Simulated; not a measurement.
# F on Ag (001), part 3 of 4

This session takes Ag and sets out to prepare the clean (001) slab, then compare the adsorption sites of F.

DFT r2SCAN, scalar-relativistic, plane waves, PAW. The steps go on from the part before.

## (6) Variant: hubbard.sites [{species: Ag, l: d, u_eff: 2.0}], hubbard.double_counting fll

The input, input.yaml:

```yaml
crystal:
  lattice:
    - [2.9036957659, 0.0, 0.0]
    - [-1.4518478829, 2.5146742981, 0.0]
    - [0.0, 0.0, 26.1217694939]
  atoms:
    - { symbol: Ag, position: [0.6666666667, 0.3333333333, 0.3253990891] }
    - { symbol: Ag, position: [0.3333333333, 0.6666666667, 0.4162781992] }
    - { symbol: Ag, position: [0.6666666667, 0.3333333333, 0.5067357527] }
    - { symbol: Ag, position: [0.3333333333, 0.6666666667, 0.5951459129] }
    - { symbol: F, position: [0.3333333333, 0.6666666667, 0.6703269712] }
basis:
  ecutwfc: 500
kpoints:
  mp_grid: { grid: [12, 12, 1] }
hamiltonian:
  xc: r2scan
  hubbard: { sites: [{ species: Ag, l: d, u_eff: 2.0 }], double_counting: fll }
scf:
  occupations: { method: gaussian, width: 0.1 }
output:
  forces: true
  eigenvalues: true
efield:
  axis: 3
  dipole_correction: true
  ramp_width: 0.04
```

On the command line:

```sh
$ dft run input.yaml --threads 2 --pin off --max-ram 5120MiB --backend cpu --events-out ev --progress --plain --runs-dir out
```

Output, shortened:

```text
Warning: RAYON_NUM_THREADS=2 ignored (pool sized by the plan → 2); use --threads N
Ag: projections on atomic orbitals take those of the free atom [Ar 3d10] 4s2 4p6 4d10 5s1, of charge +0.00 (hamiltonian.pseudopotentials.projection_atoms); the dataset's partial waves leave at most 1.2e-5 of an orbital's norm unspanned inside its sphere
[...]
Levels:          The Fermi level and band energies are counted from a zero that moves with the ramp; work functions are not
[...]
--- Forces (eV/Å), atoms counted from 1 ---
  atom   1  Ag    -0.00000000    -0.00000000     0.01644442
  atom   2  Ag     0.00000000     0.00000000    -0.06194553
  atom   3  Ag    -0.00000000     0.00000000    -0.02515234
  atom   4  Ag     0.00000000     0.00000000    -0.26766066
  atom   5  F     -0.00000000     0.00000000     0.33826454
[...]
--- Band table (eV; the first three rows and the last of 19) ---
[...]
Occupation matrices written to <dir>
```

Wall time 39 s (2 threads of Intel Xeon Platinum 8488C (Sapphire Rapids), shared host); peak memory 1 GiB.

```tsv
run	ending	energy change	gap (eV)	force (eV/Å)	cycles	time
step 5	converged	0	0.00	0.05	-	81 s
variant	converged	+100.0 meV/atom (Hubbard term changed: no physical gain or loss)	0.00	0.34	20	39 s
```

Changing the Hubbard U and double counting of the Hubbard term moves the energy by +100.0 meV/atom, and the largest force goes from 0.05 to 0.34 eV/Å. The U term adds an energy of its own, so the shift says nothing about which run is better.

## (7) F at the hollow (nearest Ag) site

The input, input.yaml:

```yaml
crystal:
  lattice:
    - [2.9036957659, 0.0, 0.0]
    - [-1.4518478829, 2.5146742981, 0.0]
    - [0.0, 0.0, 26.1217694939]
  atoms:
    - { symbol: Ag, position: [0.6666666667, 0.3333333333, 0.3253990891] }
    - { symbol: Ag, position: [0.3333333333, 0.6666666667, 0.4162781992] }
    - { symbol: Ag, position: [0.6666666667, 0.3333333333, 0.5058964602] }
    - { symbol: Ag, position: [0.3333333333, 0.6666666667, 0.5960324616] }
    - { symbol: F, position: [0.0, 0.0, 0.6396742218] }
basis:
  ecutwfc: 500
kpoints:
  mp_grid: { grid: [12, 12, 1] }
hamiltonian:
  xc: r2scan
scf:
  occupations: { method: gaussian, width: 0.1 }
output:
  forces: true
  eigenvalues: true
  write_density: true
  write_potential: true
  elf: true
  volumetric_format: npy
relax:
  adjacent_minimum: "off"
  f_tol: 0.03
  max_steps: 70
  constraints: [{ sites: [0, 1] }]
efield:
  axis: 3
  dipole_correction: true
  ramp_width: 0.04
```

On the command line:

```sh
$ dft run input.yaml --threads 2 --pin off --max-ram 5120MiB --backend cpu --events-out ev --progress --plain --runs-dir out
```

Output:

```text
Warning: RAYON_NUM_THREADS=2 ignored (pool sized by the plan → 2); use --threads N
Engine: dft, x86_64-unknown-linux-gnu
Pseudopotentials: kind: paw
Pseudopotential: Ag, paw, valence charge 19, recommended cutoff 500 eV (meta_gga), Ag.paw
Pseudopotential: F, paw, valence charge 7, recommended cutoff 500 eV (meta_gga), F.paw
Functional definition: r2SCAN
  parameter k0 = 0.174
  parameter k1 = 0.065
  parameter a1 = 4.9479
  exchange = r2scan_x(k0 = k0, k1 = k1, a1 = a1)
  correlation = r2scan_c
Crystal: 5 atoms, lattice volume = 190.737 Å³
Basis set: ecut = 500 eV, 4811 PW (Γ), exchange–correlation on 96×96×768 points (64 copies of the dense FFT grid, shifted against one another)
Bands: 50, of which v1, the nominal top of the filled ones, is band 42 counted from 1 (41 counted from 0)
Symmetry: 6 space group operations
Space group: P3m1 (ITA 156), of the structure as read, at distance tolerance 5.8e-5 Å
k-points: 19 of 144 (time reversal used)
Non-local potential: Ag, projectors of the file, l = 0: 3, l = 1: 2, l = 2: 2, l = 3: 1
Non-local potential: F, projectors of the file, l = 0: 2, l = 1: 2, l = 2: 1
PAW form: soft (Blöchl's): semilocal exchange-correlation on the pseudo side does not see the compensation charge
PAW frozen core: Ag, regenerated for the run's functional (the file was generated under x = pbe(κ = 0.804, μ = 0.2195149727645171), c = pbe(β = 0.06672455060314922))
PAW frozen core: F, regenerated for the run's functional (the file was generated under x = pbe(κ = 0.804, μ = 0.2195149727645171), c = pbe(β = 0.06672455060314922))
PAW one-centre angular grid: Ag, 590 points (default); XC on 160 Gauss nodes
PAW one-centre angular grid: F, 302 points (default); XC on 160 Gauss nodes
Initial density: superposition of atomic densities (neutral atoms: chi_scale 0, normalization atom), corrected by the library's trained network
Initial wavefunctions: pseudopotential atomic-orbital guess
Functional: x = r2scan, c = r2scan; τ floored in thin density (d = 2e-4 eV/Å³)
SCF iter   1: F=—  HF=-31223.288670 eV  |F-HF|=—  |Δ(HF+E_count)|=         —  Δρ=1.15e-2  dr2=5.15e-1  dr2_τ=6.71e-2  ethr=1.77e-3  p=-0.107 e·Å  D=-1.02e-1 V/Å  ΔV_dip=2.66 eV  dr2_dipole=1.17e-1  V_vac-E_F(+/−)=7.15/4.49 eV  ⟨swp⟩=9.2  Hψ=4205  notcnv=0  defer=15
efield: sawtooth ramp at fractional position 0.9625 (placed from the atoms, in the widest stretch of the axis that holds none; the zero of the levels goes with the place), width 0.0400; the density the first Hamiltonian is built on has a dipole p = -0.107 e·Å; the dipole correction subtracts the counter field D = -1.02e-1 V/Å, which shifts the + side's vacuum level by +2.66 eV against the − side's; the planar-averaged density in the ramp window peaks in size at 3.9e-6 e/Å³
preconditioner: auto → LDOS  [insulator: Δε(μ)=0.197 eV  Ē_g=11.351 eV  σ=0.100 eV  W_gap=0.55  n_scr=18 (ndim 8)  ℏωp=19.2 eV  f_vac=0.583  D(μ)=2.33/eV (n_scr^D=12)  ε∞_Penn≈3.9  β→1.0]
SCF iter   2: F=—  HF=-31223.297555 eV  |F-HF|=—  |Δ(HF+E_count)|=   8.88e-3  Δρ=1.05e-2  dr2=1.67e-1  dr2_τ=1.19e-2  ethr=6.21e-4  p=-0.140 e·Å  D=-1.32e-1 V/Å  ΔV_dip=3.46 eV  dr2_dipole=1.92e-7  V_vac-E_F(+/−)=7.87/4.41 eV  ⟨swp⟩=2.6  Hψ=1719  notcnv=0  defer=48
SCF iter   3: F=—  HF=-31223.265032 eV  |F-HF|=—  |Δ(HF+E_count)|=   3.25e-2  Δρ=2.87e-3  dr2=4.03e-2  dr2_τ=8.92e-4  ethr=2.01e-4  p=-0.136 e·Å  D=-1.29e-1 V/Å  ΔV_dip=3.37 eV  dr2_dipole=7.37e-3  V_vac-E_F(+/−)=7.81/4.44 eV  ⟨swp⟩=2.3  Hψ=1708  notcnv=0  defer=48
SCF iter   4: F=—  HF=-31223.260079 eV  |F-HF|=—  |Δ(HF+E_count)|=   4.95e-3  Δρ=8.96e-4  dr2=2.80e-3  dr2_τ=7.41e-5  ethr=4.86e-5  p=-0.143 e·Å  D=-1.35e-1 V/Å  ΔV_dip=3.53 eV  dr2_dipole=1.68e-4  V_vac-E_F(+/−)=7.94/4.41 eV  ⟨swp⟩=1.9  Hψ=1402  notcnv=0  defer=48
SCF iter   5: F=—  HF=-31223.260072 eV  |F-HF|=—  |Δ(HF+E_count)|=   7.22e-6  Δρ=1.85e-4  dr2=3.98e-4  dr2_τ=8.17e-6  ethr=3.37e-6  p=-0.144 e·Å  D=-1.36e-1 V/Å  ΔV_dip=3.56 eV  dr2_dipole=3.76e-5  V_vac-E_F(+/−)=7.95/4.39 eV  ⟨swp⟩=2.0  Hψ=1470  notcnv=0  defer=48
SCF iter   6: F=—  HF=-31223.260108 eV  |F-HF|=—  |Δ(HF+E_count)|=   3.65e-5  Δρ=9.95e-5  dr2=1.44e-4  dr2_τ=8.53e-7  ethr=4.80e-7  p=-0.144 e·Å  D=-1.36e-1 V/Å  ΔV_dip=3.56 eV  dr2_dipole=1.24e-5  V_vac-E_F(+/−)=7.95/4.39 eV  ⟨swp⟩=2.1  Hψ=1144  notcnv=0  defer=48
SCF iter   7: F=—  HF=-31223.260112 eV  |F-HF|=—  |Δ(HF+E_count)|=   3.91e-6  Δρ=8.01e-5  dr2=2.38e-5  dr2_τ=6.77e-7  ethr=1.74e-7  p=-0.144 e·Å  D=-1.37e-1 V/Å  ΔV_dip=3.57 eV  dr2_dipole=3.73e-6  V_vac-E_F(+/−)=7.95/4.38 eV  ⟨swp⟩=2.0  Hψ=1330  notcnv=0  defer=48
SCF iter   8: F=-31223.260107 eV  HF=-31223.260109 eV  |F-HF|=1.63e-6  |Δ(HF+E_count)|=   2.97e-6  Δρ=1.65e-5  dr2=1.64e-6  dr2_τ=3.64e-8  ethr=2.71e-8  p=-0.144 e·Å  D=-1.37e-1 V/Å  ΔV_dip=3.57 eV  dr2_dipole=5.69e-7  V_vac-E_F(+/−)=7.95/4.38 eV  ⟨swp⟩=22.3  Hψ=10359  notcnv=0
SCF 1 converged in 8 iterations: F = -31223.260107 eV  dr2 = 1.64e-6
relax step   1: F+E_penalty+E_count = -31223.26010735 eV  Δ(F+E_penalty+E_count) = +0.000e0 eV  max|allowed force component| = 4.104e0 eV/Å  Δτ_max = 0.0000 Å  (8 SCF iters, dr2 threshold 2.25e-5 eV, accepted)
[... 12 lines left out ...]
relax step   2: F+E_penalty+E_count = -31223.72442657 eV  Δ(F+E_penalty+E_count) = -4.643e-1 eV  max|allowed force component| = 1.143e0 eV/Å  Δτ_max = 0.1023 Å  (6 SCF iters, dr2 threshold 1.00e-4 eV, accepted)
[... 11 lines left out ...]
relax step   3: F+E_penalty+E_count = -31223.78088947 eV  Δ(F+E_penalty+E_count) = -5.646e-2 eV  max|allowed force component| = 7.786e-2 eV/Å  Δτ_max = 0.1568 Å  (7 SCF iters, dr2 threshold 8.17e-5 eV, accepted)
[... 11 lines left out ...]
relax step   4: F+E_penalty+E_count = -31223.78152731 eV  Δ(F+E_penalty+E_count) = -6.378e-4 eV  max|allowed force component| = 1.354e-2 eV/Å  Δτ_max = 0.0133 Å  (8 SCF iters, accepted)
iter 1 solved again at ethr=3.30e-11 eV; its pass at ethr=3.10e-3 eV (dr2=2.74e-8 eV) is discarded
SCF iter   1: F=—  HF=-31223.781527 eV  |F-HF|=—  |Δ(HF+E_count)|=         —  Δρ=2.96e-6  dr2=2.73e-8  dr2_τ=1.21e-9  ethr=3.30e-11  p=-0.220 e·Å  D=-2.09e-1 V/Å  ΔV_dip=5.45 eV  dr2_dipole=2.66e-10  V_vac-E_F(+/−)=9.84/4.40 eV  ⟨swp⟩=1.0  Hψ=3013  notcnv=0
efield: sawtooth ramp at fractional position 0.9625 (kept from the solve that this one continues, or follows in the run), width 0.0400; the density the first Hamiltonian is built on has a dipole p = -0.220 e·Å; the dipole correction subtracts the counter field D = -2.09e-1 V/Å, which shifts the + side's vacuum level by +5.45 eV against the − side's; the planar-averaged density in the ramp window peaks in size at 3.3e-6 e/Å³
preconditioner: auto → LDOS  [insulator: Δε(μ)=0.226 eV  Ē_g=10.954 eV  σ=0.100 eV  W_gap=0.73  n_scr=18 (ndim 8)  ℏωp=19.2 eV  f_vac=0.578  D(μ)=2.66/eV (n_scr^D=12)  ε∞_Penn≈4.1  β→1.0]
SCF iter   2: F=-31223.781527 eV  HF=-31223.781527 eV  |F-HF|=1.38e-10  |Δ(HF+E_count)|=   7.44e-9  Δρ=2.64e-6  dr2=1.37e-8  dr2_τ=7.43e-10  ethr=3.29e-11  p=-0.220 e·Å  D=-2.09e-1 V/Å  ΔV_dip=5.45 eV  dr2_dipole=1.09e-10  V_vac-E_F(+/−)=9.84/4.40 eV  ⟨swp⟩=12.9  Hψ=7677  notcnv=0
SCF 5 converged in 2 iterations: F = -31223.781527 eV  dr2 = 1.37e-8
WARN: The output density's exchange-correlation potential varies sharply where the density is thin. Do not read a vacuum level from v_tot or v_xc, or from such a field of the output density. On a cell that repeats whose density bears no net charge and no dipole along the vacuum's axis use v_es (v_loc + v_h of the components); under efield.dipole_correction with no amplitude use v_es + v_field, which holds any external_charges[].barrier, or the levels of the report's work_function block, which leave it out; under a non-zero efield.amplitude the vacuum is tilted and has no level; on a cell that repeats and bears such a dipole with no correction it is tilted too, and efield.dipole_correction with no amplitude gives each side of its ramp a level where efield: is served; in a cell that repeats whose density bears a net charge (total_charge, or a fill off its count) it is curved and has none; of a slab under crystal.periodic whose density bears no net charge use v_es, which has a level on each side, short of where the two are joined; of another it falls or rises all the way out and has none; of a slab beside external_charges read slab_vacuum_level instead, which it has where they leave it neutral. The grid or the basis barely resolves most such structure, and the values can differ between equally converged runs; as a rule a tighter scf.convergence.dr2_threshold does not remove it. Where the density itself ripples (under the LDA too) a higher basis.ecutwfc lessens it. The files hold the spikes' plane waves up to the density's cutoff. Files: v_tot_of_output_density and the like, and their columns of v_z.tsv (output.write_potential); v_xc_of_output_density and the like, and their columns of v_comp_z.tsv (output.write_potential_components). Measured: with its Gaussian average of σ = 0.25 Å subtracted twice, the exchange-correlation potential is over 0.1 eV at 10747 of the grid points where the equally averaged density (valence and model cores) is under 1e-3 e/Å³, and 0.766 eV at the most among them, at an averaged density of 6.9e-9 e/Å³. The input density's (outcome.potential() and, of a run that writes arrays, v_tot and v_xc) is over 0.1 eV, so measured, at 260 points of its own thin density, 0.525 eV at the most. See output.write_potential in the manual, Limitations
SCF converged after 2 iterations
Free energy (F): -31223.781527 eV
Harris-Foulkes:  -31223.781527 eV  (|F-HF|=1.38e-10)
Internal energy: -31223.768248 eV  (E = F + TS)
E sigma→0 (E₀):  -31223.774888 eV
Entropy (-TS):   -0.013279 eV (-2.656 meV/atom)
Fermi energy:    1.838482 eV
Dipole field:    D = -0.208503 V/Å  (p = -0.219779 e·Å, saw-weighted, corrected)
Work function:   Φ+ = 9.8434 eV   Φ− = 4.3970 eV
Levels:          The Fermi level and band energies are counted from a zero that moves with the ramp; work functions are not
--- Per-component energies (eV) ---
  E_band       = -2201.524132
  E_kinetic    = 2319.502600
  E_local      = -151725.755739  (includes V_loc(G=0)·N_el)
  E_nonlocal   = 400.370681
  E_hartree    = 74834.004423
  E_xc         = -791.362199
  E_vxc        = -1165.353226  (∫ρ·V_xc dr)
  E_paw        = -15893.351420  (= ΣΔE_a)
  E_vpaw       = -1779.720715  (= ΣTr[D̂ρ^β])
  E_aug_tail   = 0.001294  (compensation charges beyond the density's cutoff)
  E_vtau       = 84.129232  (kinetic-family band-sum trace: ∫τ·v_τ [+ j·A + Jᵃ·Aᵃ] dr)
  E_efield     = 0.022912  (sawtooth field / dipole correction)
  E_vefield    = -2.719292  (∫n·V_field dr)
  E_ewald      = 59634.867834
  E_core_change = -2.068634  (= ΣΔE_core)
  E_smearing   = -0.013279  (= −TS)
  E_closure    = -0.000000  (closes the sum)
  Σ components = -31223.781527   (vs F -31223.781527, Δ=0.00e0)
--- Forces (eV/Å), atoms counted from 1 ---
  atom   1  Ag    -0.00000000    -0.00000000     0.02637634
  atom   2  Ag     0.00000000     0.00000000    -0.02224742
  atom   3  Ag    -0.00000000    -0.00000000    -0.01146288
  atom   4  Ag    -0.00000000     0.00000000     0.01362926
  atom   5  F      0.00000000     0.00000000    -0.00630891
  max |Σ_I F_I| component: 1.36e-5 eV/Å
--- Band table (eV; the first three rows and the last of 19) ---
  k-point 0: bands = ["-92.7728", "-92.5947", "-92.5250", "-91.3828", "-55.4071", "-55.3306", "-55.3306", "-55.2017", "-55.1527", "-55.1527", "-55.1312", "-55.0857", "-55.0857", "-54.0033", "-53.9556", "-53.9556", "-20.6087", "-5.4695", "-4.6528", "-4.4526", "-3.9635", "-3.1733", "-3.1733", "-3.1402", "-3.0092", "-3.0092", "-2.8248", "-2.8248", "-2.5448", "-2.4651", "-2.4651", "-2.1561", "-2.1561", "-1.7053", "-1.7053", "-1.5246", "-1.5246", "-1.0175", "-0.9225", "-0.9225", "-0.0135", "1.2720", "1.2720", "1.7446", "6.0392", "6.8206", "7.7560", "9.3712", "10.6497", "11.9423"]
[... 3 lines left out ...]
--- Relaxed structure (4 steps of the walk, 4 accepted, 0 SCFs on fresh bases) ---
  F+E_penalty+E_count = -31223.78152731 eV   max|allowed force component| = 1.354e-2 eV/Å
  atoms:
    - { symbol: Ag, position: [0.6666666666666667, 0.3333333333333334, 0.3253990890999999] }
    - { symbol: Ag, position: [0.3333333333333333, 0.6666666666666667, 0.4162781992] }
    - { symbol: Ag, position: [0.6666666666666667, 0.3333333333333334, 0.5066384499218543] }
    - { symbol: Ag, position: [0.3333333333333333, 0.6666666666666667, 0.5940014641163438] }
    - { symbol: F, position: [-4.377941099441886e-34, -6.535479447314418e-33, 0.6484037122863179] }
```

Wall time 1.7 min (2 threads of Intel Xeon Platinum 8488C (Sapphire Rapids), shared host); peak memory 0.99 GiB.

Relaxation path:

| step | E - E(step 1) (eV/cell) | largest force component (eV/Å) |
| --- | --- | --- |
| 1 | 0.0000 | 4.1044 |
| 2 | -0.4643 | 1.1434 |
| 3 | -0.5208 | 0.0779 |
| 4 | -0.5214 | 0.0135 |

Step 1 is the start.

This gives work function 9.84 eV (top face), 4.40 eV (bottom face); dipole along +c -0.220 e·Å per cell.

Plane-averaged electrostatic potential energy of an electron across the slab, counted from the Fermi level:

z (Å), V (eV) and a bar:
```
     2.72       4.40 #######################
     3.27       4.40 #######################
     3.54       4.40 #######################
     4.08       4.40 #######################
     4.35       4.40 #######################
     4.90       4.39 #######################
     5.17       4.39 #######################
     5.71       4.36 #######################
     5.99       4.33 #######################
     6.53       4.13 ######################
     6.80       3.85 ######################
     7.35       2.13 ####################
     7.62      -0.71 ################
     8.16      -9.91 ###
     8.44     -12.08 
     8.98      -7.79 ######
     9.25      -3.07 #############
     9.80       0.54 #################
    10.07      -2.42 #############
    10.61     -11.05 ##
    10.88     -12.41 
    11.43      -6.71 ########
    11.70      -1.98 ##############
    12.24       0.06 #################
    12.52      -3.74 ############
    13.06     -11.62 #
    13.33     -12.01 #
    13.88      -4.91 ##########
    14.15      -0.52 ################
    14.69      -1.37 ###############
    14.97      -5.88 #########
    15.51     -11.30 #
    15.78      -9.76 ####
    16.33      -1.46 ###############
    16.60      -1.28 ###############
    17.14       0.76 ##################
    17.41       5.11 ########################
    17.96       9.51 ##############################
    18.23       9.74 ##############################
    18.78       9.83 ##############################
    19.05       9.84 ##############################
    19.59       9.84 ##############################
    19.86       9.84 ##############################
    20.41       9.84 ##############################
    20.68       9.84 ##############################
    21.22       9.84 ##############################
    21.50       9.84 ##############################
    22.04       9.84 ##############################
    22.31       9.84 ##############################
    22.86       9.84 ##############################
```

Density in a lattice plane of the grid's cell (edges 2.90 and 26.12 Å, at 0.333 of the third edge), which holds Ag.

Ten even steps from ' ' (0.00 e/Å³) to '@' (18.38 e/Å³):
```
            
            
            
            
            
            
            
            
            
      ==@@==
            
            
      ..::..
      ..::..
            
            
            
            
            
            
```
Columns run along the first of these edges and rows up along the second, over one cell in 6 and 20 even steps from the bottom left corner. Atoms in the plane (fractional): Ag at (0.67, 0.33), Ag at (0.67, 0.51).

ELF in the same plane.

Values, 12 rows by 6 columns:
```
0.00 0.00 0.00 0.00 0.00 0.00
0.00 0.00 0.00 0.00 0.00 0.00
0.00 0.00 0.00 0.00 0.00 0.00
0.38 0.57 0.39 0.04 0.01 0.04
0.27 0.36 0.27 0.17 0.16 0.17
0.27 0.15 0.27 0.60 0.81 0.60
0.28 0.38 0.28 0.17 0.18 0.17
0.26 0.16 0.26 0.60 0.80 0.60
0.07 0.07 0.07 0.08 0.09 0.08
0.00 0.00 0.00 0.00 0.00 0.00
0.00 0.00 0.00 0.00 0.00 0.00
0.00 0.00 0.00 0.00 0.00 0.00
```
Columns run along the first of these edges and rows up along the second, over one cell in 6 and 12 even steps from the bottom left corner. Atoms in the plane (fractional): Ag at (0.67, 0.33), Ag at (0.67, 0.51).

Both are smooth fields of the valence electrons: close to the nuclei they are not physical.

The highest ELF values outside the cores: 0.83 beside F, off the lines to its neighbours, 0.6 Å from F.

[end of part 3 of 4]
